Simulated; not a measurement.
# Ga2ReSb3: one candidate of a structure search, part 2 of 4

Aim: relax a trial structure of Ga2ReSb3 and see where it ends.

DFT PBE, scalar-relativistic, plane waves, PAW. The steps go on from the part before.

### 4 Full relaxation

The input, input.yaml:

```yaml
crystal:
  lattice:
    - [5.91381109, 0.0, 0.0]
    - [-2.95690554, 5.12151063, 0.0]
    - [0.0, 0.0, 4.88620812]
  atoms:
    - { symbol: Ga, position: [0.66666667, 0.33333333, 0.0] }
    - { symbol: Ga, position: [0.33333333, 0.66666667, 0.0] }
    - { symbol: Re, position: [0.0, 0.0, 0.0], spin: 4.02 }
    - { symbol: Sb, position: [0.5, 0.5, 0.5] }
    - { symbol: Sb, position: [0.5, 0.0, 0.5] }
    - { symbol: Sb, position: [0.0, 0.5, 0.5] }
basis:
  ecutwfc: 420
kpoints:
  mp_grid: { grid: [6, 6, 8] }
hamiltonian:
  xc: pbe
scf:
  occupations: { method: gaussian, width: 0.1 }
output:
  forces: true
  stress: true
  eigenvalues: true
  populations: true
  write_density: true
  write_potential: true
  elf: true
  volumetric_format: npy
magnetization:
  spin_polarized: true
relax:
  adjacent_minimum: "off"
  f_tol: 0.01
  max_steps: 80
  cell: { stress_tol: 0.05 }
```

Command:

```
$ dft run input.yaml --threads 1 --pin off --max-ram 2048MiB --backend cpu --events-out ev --progress --plain --runs-dir out
```

What it wrote:

```text
Warning: RAYON_NUM_THREADS=1 ignored (pool sized by the plan → 1); use --threads N
Engine: dft, aarch64-unknown-linux-gnu
Pseudopotentials: kind: paw
Pseudopotential: Ga, paw, valence charge 13, recommended cutoff 420 eV (normal), Ga.paw
Pseudopotential: Re, paw, valence charge 15, recommended cutoff 420 eV (normal), Re.paw
Pseudopotential: Sb, paw, valence charge 15, recommended cutoff 420 eV (normal), Sb.paw
Functional definition: PBE
  parameter kappa = 0.804
  parameter beta = 0.06672455060314922
  exchange = pbe_x(kappa = kappa, mu = beta*pi^2/3)
  correlation = pbe_c(beta = beta)
Crystal: 6 atoms, lattice volume = 147.992 Å³
Basis set: ecut = 420 eV, 2873 PW (Γ), exchange–correlation on 80×80×72 points (8 copies of the dense FFT grid, shifted against one another)
Bands: 55, of which v1, the nominal top of the filled ones, is band 43 counted from 1 (42 counted from 0)
Symmetry: 24 space group operations
Space group: P6/mmm (ITA 191), of the structure as read, at distance tolerance 5.3e-5 Å
Magnetic group: BNS 191.233 (UNI 1463), of the structure as read, at distance tolerance 5.3e-5 Å
k-points: 35 of 288
Non-local potential: Ga, projectors of the file, l = 0: 2, l = 1: 2, l = 2: 3, l = 3: 1
Non-local potential: Re, projectors of the file, l = 0: 3, l = 1: 2, l = 2: 2, l = 3: 1
Non-local potential: Sb, projectors of the file, l = 0: 2, l = 1: 2, l = 2: 2, l = 3: 2
PAW form: soft (Blöchl's): semilocal exchange-correlation on the pseudo side does not see the compensation charge
PAW one-centre angular grid: Ga, 590 points (default); XC on 64 Gauss nodes
PAW one-centre angular grid: Re, 590 points (default); XC on 64 Gauss nodes
PAW one-centre angular grid: Sb, 590 points (default); XC on 64 Gauss nodes
Initial density: superposition of atomic densities (chi_scale 0.1, normalization cell)
Starting moments: Σ|m| = 4.02 μB on 1 of 6 sites
Initial wavefunctions: pseudopotential atomic-orbital guess
Functional: x = pbe(κ = 0.804, μ = 0.2195149727645171), c = pbe(β = 0.06672455060314922)
iter 1 solved again at ethr=3.95e-4 eV; its pass at ethr=3.10e-3 eV (dr2=3.40e-1 eV) is discarded
SCF iter   1: F=—  HF=-37880.251503 eV  |F-HF|=—  |Δ(HF+E_count)|=         —  Δρ=7.84e-3 (↑6.44e-3 ↓7.84e-3)  dr2=3.47e-1  dr2_m=1.18e-2  M=4.095 μB ∫|m|=4.217 μB  β_m=0.30  ethr=3.95e-4  ⟨swp⟩=1.1  Hψ=19545  notcnv=0
Mixer restart at iter 1: flushing history
preconditioner: auto → Kerker (q_TF=auto, 2.492 Å⁻¹)  [metal: Δε(μ)=0.023 eV  Ē_g=11.463 eV  σ=0.100 eV  W_gap=0.13  n_scr=44 (ndim 8)  ℏωp=21.1 eV  f_vac=0.001  D(μ)=4.41/eV (n_scr^D=26)]
spin=Collinear: Kerker preconditioning applied to the charge; magnetization (m = ρ↑ − ρ↓) channel mixes plain (no charge-response kernel on spin).
SCF iter   2: F=—  HF=-37880.247411 eV  |F-HF|=—  |Δ(HF+E_count)|=   4.09e-3  Δρ=6.17e-3 (↑5.08e-3 ↓6.17e-3)  dr2=2.14e-1  dr2_m=6.88e-3  M=4.091 μB ∫|m|=4.238 μB  β_m=0.65  ethr=3.95e-4  ⟨swp⟩=1.0  Hψ=3850  notcnv=0
SCF iter   3: F=—  HF=-37880.282945 eV  |F-HF|=—  |Δ(HF+E_count)|=         —  Δρ=1.68e-3 (↑1.68e-3 ↓1.53e-3)  dr2=2.43e-2  dr2_m=3.80e-4  M=4.121 μB ∫|m|=4.336 μB  β_m=0.65  ethr=2.49e-4  ⟨swp⟩=3.0  Hψ=7501  notcnv=0  defer=1
Mixer restart at iter 3: flushing history
SCF iter   4: F=—  HF=-37880.279451 eV  |F-HF|=—  |Δ(HF+E_count)|=   3.49e-3  Δρ=1.10e-3 (↑1.10e-3 ↓1.08e-3)  dr2=1.05e-2  dr2_m=1.12e-4  M=4.134 μB ∫|m|=4.352 μB  β_m=0.61  ethr=2.83e-5  ⟨swp⟩=2.0  Hψ=5668  notcnv=0  defer=2
SCF iter   5: F=—  HF=-37880.277360 eV  |F-HF|=—  |Δ(HF+E_count)|=   2.09e-3  Δρ=6.24e-4 (↑6.24e-4 ↓6.12e-4)  dr2=5.44e-3  dr2_m=7.27e-5  M=4.147 μB ∫|m|=4.363 μB  β_m=0.80  ethr=1.22e-5  ⟨swp⟩=2.0  Hψ=4625  notcnv=0  defer=1
SCF iter   6: F=—  HF=-37880.276577 eV  |F-HF|=—  |Δ(HF+E_count)|=   7.83e-4  Δρ=3.09e-4 (↑3.09e-4 ↓3.05e-4)  dr2=1.59e-3  dr2_m=2.16e-5  M=4.165 μB ∫|m|=4.377 μB  β_m=0.90  ethr=6.33e-6  ⟨swp⟩=1.6  Hψ=3942  notcnv=0  defer=1
SCF iter   7: F=—  HF=-37880.276394 eV  |F-HF|=—  |Δ(HF+E_count)|=   1.83e-4  Δρ=2.44e-4 (↑1.05e-4 ↓2.44e-4)  dr2=4.12e-4  dr2_m=1.36e-5  M=4.164 μB ∫|m|=4.377 μB  β_m=0.89  ethr=1.84e-6  ⟨swp⟩=2.0  Hψ=4623  notcnv=0  defer=1
SCF iter   8: F=—  HF=-37880.276401 eV  |F-HF|=—  |Δ(HF+E_count)|=   7.00e-6  Δρ=8.97e-5 (↑4.52e-5 ↓8.97e-5)  dr2=4.02e-5  dr2_m=3.22e-6  M=4.168 μB ∫|m|=4.380 μB  β_m=0.95  ethr=4.79e-7  ⟨swp⟩=2.0  Hψ=4305  notcnv=0  defer=1
SCF iter   9: F=—  HF=-37880.276405 eV  |F-HF|=—  |Δ(HF+E_count)|=   3.21e-6  Δρ=2.05e-5 (↑1.74e-5 ↓2.05e-5)  dr2=2.55e-6  dr2_m=4.53e-8  M=4.168 μB ∫|m|=4.380 μB  β_m=0.90  ethr=4.67e-8  ⟨swp⟩=2.0  Hψ=4697  notcnv=0  defer=1
SCF iter  10: F=—  HF=-37880.276406 eV  |F-HF|=—  |Δ(HF+E_count)|=   1.04e-6  Δρ=5.96e-6 (↑5.96e-6 ↓5.74e-6)  dr2=2.57e-7  dr2_m=8.28e-9  M=4.168 μB ∫|m|=4.380 μB  β_m=0.95  ethr=2.96e-9  ⟨swp⟩=2.0  Hψ=6561  notcnv=0  defer=1
SCF iter  11: F=—  HF=-37880.276406 eV  |F-HF|=—  |Δ(HF+E_count)|=   2.81e-7  Δρ=3.13e-6 (↑1.64e-6 ↓3.13e-6)  dr2=6.89e-8  dr2_m=2.00e-9  M=4.169 μB ∫|m|=4.380 μB  β_m=0.98  ethr=2.99e-10  ⟨swp⟩=2.1  Hψ=4666  notcnv=0  defer=1
SCF iter  12: F=-37880.276406 eV  HF=-37880.276406 eV  |F-HF|=5.53e-10  |Δ(HF+E_count)|=   1.41e-8  Δρ=5.20e-7 (↑4.49e-7 ↓5.20e-7)  dr2=1.84e-9  dr2_m=2.40e-11  M=4.169 μB ∫|m|=4.380 μB  ethr=8.02e-11  ⟨swp⟩=7.9  Hψ=20930  notcnv=0
SCF 1 converged in 12 iterations: F = -37880.276406 eV  dr2 = 1.84e-9
relax step   1: F+E_penalty+E_count = -37880.27640588 eV  Δ(F+E_penalty+E_count) = +0.000e0 eV  max|allowed force component| = 6.322e-17 eV/Å  Δτ_max = 0.0000 Å  P = +4.575 GPa  Ω = 147.992 Å³  (12 SCF iters, dr2 threshold 1.00e-7 eV, accepted)
[... 21 lines left out ...]
relax step   2: F+E_penalty+E_count = -37880.45467064 eV  Δ(F+E_penalty+E_count) = -1.783e-1 eV  max|allowed force component| = 8.327e-17 eV/Å  Δτ_max = 0.0000 Å  P = -0.742 GPa  Ω = 164.979 Å³  energy of the carried Pulay correction = -4.857e-3 eV  (11 SCF iters, dr2 threshold 6.00e-7 eV, accepted)
[... 14 lines left out ...]
relax step   3: F+E_penalty+E_count = -37880.46229751 eV  Δ(F+E_penalty+E_count) = -7.627e-3 eV  max|allowed force component| = 3.701e-17 eV/Å  Δτ_max = 0.0000 Å  P = -0.101 GPa  Ω = 162.424 Å³  energy of the carried Pulay correction = -4.160e-3 eV  (8 SCF iters, dr2 threshold 6.00e-7 eV, accepted)
[... 11 lines left out ...]
relax step   4: F+E_penalty+E_count = -37880.46252517 eV  Δ(F+E_penalty+E_count) = -2.277e-4 eV  max|allowed force component| = 7.401e-17 eV/Å  Δτ_max = 0.0000 Å  P = -0.003 GPa  Ω = 162.052 Å³  energy of the carried Pulay correction = -4.057e-3 eV  (6 SCF iters, dr2 threshold 3.77e-8 eV, accepted)
[... 17 lines left out ...]
relax step   5: F+E_penalty+E_count = -37880.46596632 eV  Δ(F+E_penalty+E_count) = -3.441e-3 eV  max|allowed force component| = 9.252e-17 eV/Å  Δτ_max = 0.0000 Å  P = -0.015 GPa  Ω = 162.052 Å³  stress off target by 1.61e-2 GPa  SCF on the basis re-selected at this cell (its energy is not comparable with the rows above)  (11 SCF iters)
basis re-selected at this cell: Δ(F+E_penalty+E_count) = -3.441e-3 eV, ΔP = -0.012 GPa vs the last step (what re-selecting the basis moved, of the pressure what is left beyond the Pulay correction that the steps carried, after the strain that the cell walked since its last selection, with what the two solves' SCF thresholds leave and, on support functions, any second-order correction that the steps lacked; it is no measure of the basis error at this ecutwfc). The dense FFT grid was sized anew with the basis: this SCF ran on 45×45×36 points, the steps before it on 40×40×36, so part of this shift can come from that change (see relax.cell in the input reference). This SCF's stress stands 1.61e-2 GPa from its target on what of the cell is left free (relax.cell.stress_tol is 5.00e-2 GPa) and its largest allowed force component is 9.25e-17 eV/Å (relax.f_tol is 1.00e-2 eV/Å): within both
SCF converged after 11 iterations
Magnetization: 4.5831 μB (45.2916 up, 40.7084 down)
Absolute magnetization: 4.7360 μB (∫|ρ↑−ρ↓|, with the PAW one-centre terms)
Spin contamination: 0.2817 ħ² per cell (⟨S²⟩ above its minimum at these occupations)
Per-site moments (μB) at R_I (Å): [(-0.004018529794721549, 1.2600201980727677), (-0.004018529794721281, 1.2600201980727677), (4.115370190896504, 1.4599155597067461), (0.026427235093166242, 1.2600201980727677), (0.026427235093166725, 1.2600201980727677), (0.026427235093166388, 1.2600201980727677)]
Free energy (F): -37880.465966 eV
Harris-Foulkes:  -37880.465966 eV  (|F-HF|=2.18e-11)
Internal energy: -37880.450481 eV  (E = F + TS)
E sigma→0 (E₀):  -37880.458223 eV
Entropy (-TS):   -0.015486 eV (-2.581 meV/atom)
Fermi energy:    9.593813 eV
--- Per-component energies (eV) ---
  E_band       = -871.389246
  E_kinetic    = 1379.118594
  E_local      = -10128.324564  (includes V_loc(G=0)·N_el)
  E_nonlocal   = 1986.572314
  E_hartree    = 4513.268577
  E_xc         = -951.389746
  E_vxc        = -700.283879  (∫ρ·V_xc dr)
  E_paw        = -26355.395046  (= ΣΔE_a)
  E_vpaw       = -2435.008611  (= ΣTr[D̂ρ^β])
  E_aug_tail   = -0.000340  (compensation charges beyond the density's cutoff)
  E_ewald      = -8324.300271
  E_smearing   = -0.015486  (= −TS)
  E_closure    = -0.000000  (closes the sum)
  Σ components = -37880.465966   (vs F -37880.465966, Δ=0.00e0)
--- Forces (eV/Å), atoms counted from 1 ---
  atom   1  Ga    -0.00000000    -0.00000000     0.00000000
  atom   2  Ga     0.00000000     0.00000000     0.00000000
  atom   3  Re     0.00000000    -0.00000000     0.00000000
  atom   4  Sb     0.00000000    -0.00000000     0.00000000
  atom   5  Sb     0.00000000     0.00000000     0.00000000
  atom   6  Sb     0.00000000     0.00000000     0.00000000
  max |Σ_I F_I| component: 9.25e-18 eV/Å
--- Stress (GPa, compression-positive) ---
       -0.016063      -0.000000       0.000000
       -0.000000      -0.016063       0.000000
        0.000000       0.000000      -0.012620
  P = ⅓ Tr σ = -0.0149 GPa (-0.149 kbar)
--- Band table (eV; the first three rows and the last of 70) ---
  k-point 0 ↑: bands = ["-71.3362", "-33.5159", "-33.4181", "-33.4181", "-19.6335", "-19.6037", "-19.6037", "-19.5525", "-19.4968", "-19.4968", "-19.4926", "-19.4670", "-19.4670", "-19.4558", "-19.4558", "-19.4432", "-19.4283", "-19.4283", "-19.3948", "-5.1624", "-5.1291", "-5.1291", "-5.1244", "-5.1043", "-5.1043", "-5.0981", "-5.0981", "-5.0794", "-5.0794", "-2.5131", "1.6582", "1.6582", "2.6078", "4.6650", "5.2721", "6.0026", "6.0026", "7.0859", "7.5473", "7.5473", "7.5991", "7.5991", "8.2004", "8.5377", "9.6597", "9.6597", "10.3490", "11.6786", "11.6786", "12.3010", "12.3010", "13.7045", "13.9682", "13.9682", "14.3012"]
[... 3 lines left out ...]
--- Relaxed structure (4 steps of the walk, 4 accepted, 1 SCFs on fresh bases) ---
  F+E_penalty+E_count = -37880.46596632 eV   max|allowed force component| = 9.252e-17 eV/Å   (the final SCF, on the basis selected at the relaxed cell)
  cell:  # Å, volume = 162.0515 Å³
    - [6.130055573751367, -2.9923082453057556e-9, 0.0]
    - [-3.0650277842842684, 5.308783854975231, 0.0]
    - [0.0, 0.0, 4.979591130456509]
  atoms:
    - { symbol: Ga, position: [0.6666666666666666, 0.3333333333333333, 0.0] }
    - { symbol: Ga, position: [0.3333333333333333, 0.6666666666666666, 0.0] }
    - { symbol: Re, position: [-7.177864709840892e-35, 2.4025240361026048e-35, 0.0] }
    - { symbol: Sb, position: [0.4999999999999999, 0.49999999999999994, 0.5] }
    - { symbol: Sb, position: [0.5, -5.169878828456423e-26, 0.5] }
    - { symbol: Sb, position: [0.0, 0.5, 0.5] }
--- Löwdin populations: 6 sites ---
  site symbol       q [e]    m [muB]
     0     Ga     13.4095    -0.0283
     1     Ga     13.4095    -0.0283
     2     Re     14.5321     4.5438
     3     Sb     14.7852     0.0269
     4     Sb     14.7852     0.0269
     5     Sb     14.7852     0.0269
  spilling = 0.003411 (of n_electrons = 86.000000)
```

Run time: 7 min. Hardware: 1 thread of Arm Neoverse N1, shared host; peak memory 0.77 GiB.

Step by step:

```csv
step,E - E(step 1) (eV/cell),largest force component (eV/Å),pressure (GPa),volume (Å³)
1,0.0000,0.0000,4.57,147.99
2,-0.1783,0.0000,-0.74,164.98
3,-0.1859,0.0000,-0.10,162.42
4,-0.1861,0.0000,0.00,162.05
5,-0.1896,0.0000,-0.01,162.05
```

Step 1 is the start. Step 5 repeats the geometry before it on a plane-wave basis chosen anew for that cell, so its energy need not be comparable with the rows above.

|  | before | after | change |
| --- | --- | --- | --- |
| a (Å) | 5.914 | 6.130 | +3.7 % |
| b (Å) | 5.914 | 6.130 | +3.7 % |
| c (Å) | 4.886 | 4.980 | +1.9 % |
| volume (Å³/atom) | 24.67 | 27.01 | +9.5 % |
| shortest distance (Å) | 2.957 | 3.055 | +3.3 % |
| space group (0.01 Å) | P6/mmm | P6/mmm | same |

Forces and stress were held to the start's 24 operations: a distortion of lower symmetry was not tested.

Site by site:

```csv
atom,moment in the atom's sphere (μB),Löwdin electrons
Ga1,0.00,13.41
Ga2,0.00,13.41
Re3,4.12,14.53
Sb4,0.03,14.79
Sb5,0.03,14.79
Sb6,0.03,14.79
```

The Löwdin counts miss 0.29 of the 86 electrons, which the atomic orbitals do not span, so they are no charges.

Density in a lattice plane of the grid's cell (edges 6.13 and 6.13 Å, at 0.000 of the third edge), which holds Ga and Re.

Ten even steps from ' ' (0.06 e/Å³) to '@' (40.50 e/Å³):
```
....                                        ....
                                            ....
                                                
                                                
                ....                            
              ::##**..                          
            ..##@@==                            
            ..--::                              
                                                
                                                
                                                
                                ::--..          
                              ==@@##..          
                            ..**##::            
                              ....              
                                                
                                                
  ....                                          
......                                        ..
......                                      ....
```
Columns run along the first of these edges and rows up along the second, over one cell in 24 and 20 even steps from the bottom left corner. Atoms in the plane (fractional): Ga at (0.67, 0.33), Ga at (0.33, 0.67), Re at (1.00, 0.00).

ELF in the same plane.

Ten even steps from ' ' (0.05) to '@' (0.72):
```
##@@%%++----::......::::::::......::--==**@@@@##
@@%%++------::::------------::::::----==**@@@@@@
**==------::------------------::::----==++**####
------::::--------------------::::------========
--::::::------::..  ..::------::::::------------
::..::------::        ::------....::::--------::
....::----::    ::  ..------::......::::::::::..
....------::      ..------::....::::--------::..
..::--------::::::------::....::--------------..
..::------------------::..::------------------::
....--------------::....::------::::::--------::
....::--------::::....::------..      ::------..
....::::::::::......::------..  ::    ::----::..
::::--------::::....------::        ::------::..
--------------::::::------::..  ..::------::::::
--========------::::--------------------::::----
**####**++==----::::------------------::------==
@@@@@@@@**==----::::::------------::::------++%%
####@@@@**==--::......::::::::......::----++%%@@
--**@@%%==----::..................::----==%%@@**
```
Columns run along the first of these edges and rows up along the second, over one cell in 24 and 20 even steps from the bottom left corner. Atoms in the plane (fractional): Ga at (0.67, 0.33), Ga at (0.33, 0.67), Re at (1.00, 0.00).

Both are smooth fields of the valence electrons: close to the nuclei they are not physical.

Spin density (up less down) in a lattice plane of the grid's cell (edges 6.13 and 6.13 Å, at 0.000 of the third edge), which holds Ga and Re.

Values in e/Å³, 12 rows by 12 columns:
```
0.75 0.48 0.10 0.02 0.00 0.00 0.00 0.00 0.01 0.10 0.47 0.77
0.31 0.10 0.02 0.00 0.00 0.00 0.00 0.00 0.02 0.10 0.30 0.47
0.05 0.02 0.00 0.00 0.00 0.00 0.00 0.00 0.01 0.05 0.10 0.10
0.01 0.00 0.00 0.00 0.00 0.00 0.00 0.00 0.01 0.01 0.02 0.01
0.00 0.00 0.00 0.00 0.00 0.00 0.00 0.00 0.00 0.00 0.00 0.00
0.00 0.00 0.00 0.00 0.00 0.00 0.00 0.00 0.00 0.00 0.00 0.00
0.00 0.00 0.00 0.00 0.00 0.00 0.00 0.00 0.00 0.00 0.00 0.00
0.01 0.01 0.02 0.01 0.01 0.00 0.00 0.00 0.00 0.00 0.00 0.00
0.05 0.10 0.10 0.05 0.01 0.00 0.00 0.00 0.00 0.00 0.00 0.02
0.31 0.47 0.30 0.10 0.02 0.00 0.00 0.00 0.00 0.00 0.02 0.10
0.75 0.77 0.47 0.10 0.01 0.00 0.00 0.00 0.00 0.02 0.10 0.48
0.72 0.75 0.31 0.05 0.01 0.00 0.00 0.00 0.01 0.05 0.31 0.75
```
Columns run along the first of these edges and rows up along the second, over one cell in 12 and 12 even steps from the bottom left corner. Atoms in the plane (fractional): Ga at (0.67, 0.33), Ga at (0.33, 0.67), Re at (1.00, 0.00).

Outside the cores ELF peaks at 0.50 beside Sb, off the lines to its neighbours, 1.3 Å from Sb.

(Continued in part 3 of 4.)
